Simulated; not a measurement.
# TlSn (P4/mmm): scan of the energy under strain in Python

What does a strain cost in TlSn (P4/mmm)? A script is to give a scan of the energy under strain; the system is TlSn (P4/mmm).

All numbers are computed with an electronic-structure code through its Python package. Level of theory: DFT r2SCAN, plane waves, PAW.

## (1) The system

The structure is tetragonal, space group P4/mmm (No. 123). Conventional cell: a = 3.615 Å, b = 3.615 Å, c = 4.375 Å, α = 90.00°, β = 90.00°, γ = 90.00°. Around Tl (site symmetry 4/mmm) lie 8 Sn at 3.36 Å and 4 Tl at 3.61 Å. Around Sn (site symmetry 4/mmm) lie 8 Tl at 3.36 Å and 4 Sn at 3.61 Å.

No structure file is read: the coordinates are typed or built in the script.

## (2) The script

Contents of tlsn.py:

```python
"""Energy of TlSn under uniaxial strain, ions carried with the cell."""

import warnings

import dft as az
import numpy as np

FILLING = "gaussian"
SMEARING_WIDTH = 0.1
ECUT = 530
XC = "r2SCAN"
KGRID = (10, 10, 8)

VECTORS = np.array([
    [3.61473, 0.0, 0.0],
    [0.0, 3.61473, 0.0],
    [0.0, 0.0, 4.375],
])
SITES = [
    ("Tl", (0.0, 0.0, 0.0)),
    ("Sn", (0.5, 0.5, 0.5)),
]


def crystal_on(cell):
    crystal = az.Crystal(lattice=az.Lattice.of(cell))
    for symbol, position in SITES:
        crystal = crystal.atom(symbol, position)
    return crystal

warnings.simplefilter("ignore", az.DeckWarning)

# clamped ions: the fractional positions stay as typed
values = np.linspace(-0.05, 0.05, 7)
energies = []
for d in values:
    strain = np.diag([0, 0, d])
    cell = VECTORS @ (np.eye(3) + strain)
    setup = (
        crystal_on(cell).calculation()
        .occupations(FILLING, width=SMEARING_WIDTH)
        .pseudopotentials("paw")
        .basis(ECUT)
        .functional(XC)
        .kpoints(*KGRID)
    )
    summary = setup.run(threads=1).report
    energies.append(summary["free_energy_ev"] / len(SITES))
    print(f"d = {d:+.4f}  F = {energies[-1]:.5f} eV/atom")
energies = np.array(energies)

for value, e in zip(values, energies):
    print(f"strain {value:7.3f}   E - Emin = {1000 * (e - energies.min()):9.3f} meV/atom")
np.savetxt("strain.csv", np.column_stack([values, energies]), fmt="%.6f", delimiter=",", header="strain,energy_eV_per_atom")
curvature = 2 * np.polyfit(values, energies, 3)[1]
volume = abs(np.linalg.det(VECTORS)) / len(SITES)
print(f"d2E/dd2 over the volume: {curvature / volume * 160.21766:.1f} GPa")
```

## (3) Running it

Run with:

```console
$ python tlsn.py
```

Log:

```text
d = -0.0500  F = -8748.42075 eV/atom
d = -0.0333  F = -8748.42948 eV/atom
d = -0.0167  F = -8748.43640 eV/atom
d = +0.0000  F = -8748.44204 eV/atom
d = +0.0167  F = -8748.44567 eV/atom
d = +0.0333  F = -8748.44715 eV/atom
d = +0.0500  F = -8748.44648 eV/atom
strain  -0.050   E - Emin =    26.397 meV/atom
strain  -0.033   E - Emin =    17.673 meV/atom
strain  -0.017   E - Emin =    10.755 meV/atom
strain   0.000   E - Emin =     5.111 meV/atom
strain   0.017   E - Emin =     1.484 meV/atom
strain   0.033   E - Emin =     0.000 meV/atom
strain   0.050   E - Emin =     0.666 meV/atom
d2E/dd2 over the volume: 37.6 GPa
```

Run time: 1.8 min. Hardware: 1 thread of Arm Neoverse V1, shared host; peak memory 0.57 GiB.

File strain.csv afterwards:

```csv
# strain,energy_eV_per_atom
-0.050000,-8748.420754
-0.033333,-8748.429478
-0.016667,-8748.436396
0.000000,-8748.442040
0.016667,-8748.445667
0.033333,-8748.447151
0.050000,-8748.446485
```

## (4) Run by run

One row for each of the 7 runs:

| run | strain | energy from run 6 (meV/atom) | SCF cycles | CPU time (s) |
| --- | --- | --- | --- | --- |
| 1 | -0.050 | 26.40 | 7 | 15 |
| 2 | -0.033 | 17.67 | 7 | 13 |
| 3 | -0.017 | 10.75 | 7 | 16 |
| 4 | 0.000 | 5.11 | 7 | 15 |
| 5 | 0.017 | 1.48 | 7 | 14 |
| 6 | 0.033 | 0.00 | 7 | 15 |
| 7 | 0.050 | 0.67 | 7 | 15 |

Energies are free energies F = E - TS of the smeared occupations. 

## (5) Outcome

| quantity | value |
| --- | --- |
| curvature under the strain | 37.6 GPa |
| runs compared | 7 |
| range of energy | 26.40 meV/atom |
| lowest point, strain | 0.033 |

**Reading.** Against the unstrained cell the energy per atom changes by +21.29 meV at one end of the scan and -4.44 meV at the other, and its second derivative over the volume is 37.6 GPa. Reading the output:
- The curvature belongs to this strain pattern and to the cell's stress; it equals a single elastic constant only for simple patterns.
- In a metal a curvature from energy changes of a few meV or less hangs on mesh and smearing, in size and even in sign.
- Spin-orbit coupling, which matters for elements this heavy, is left out.
- The ions keep their fractional positions (clamped ions).
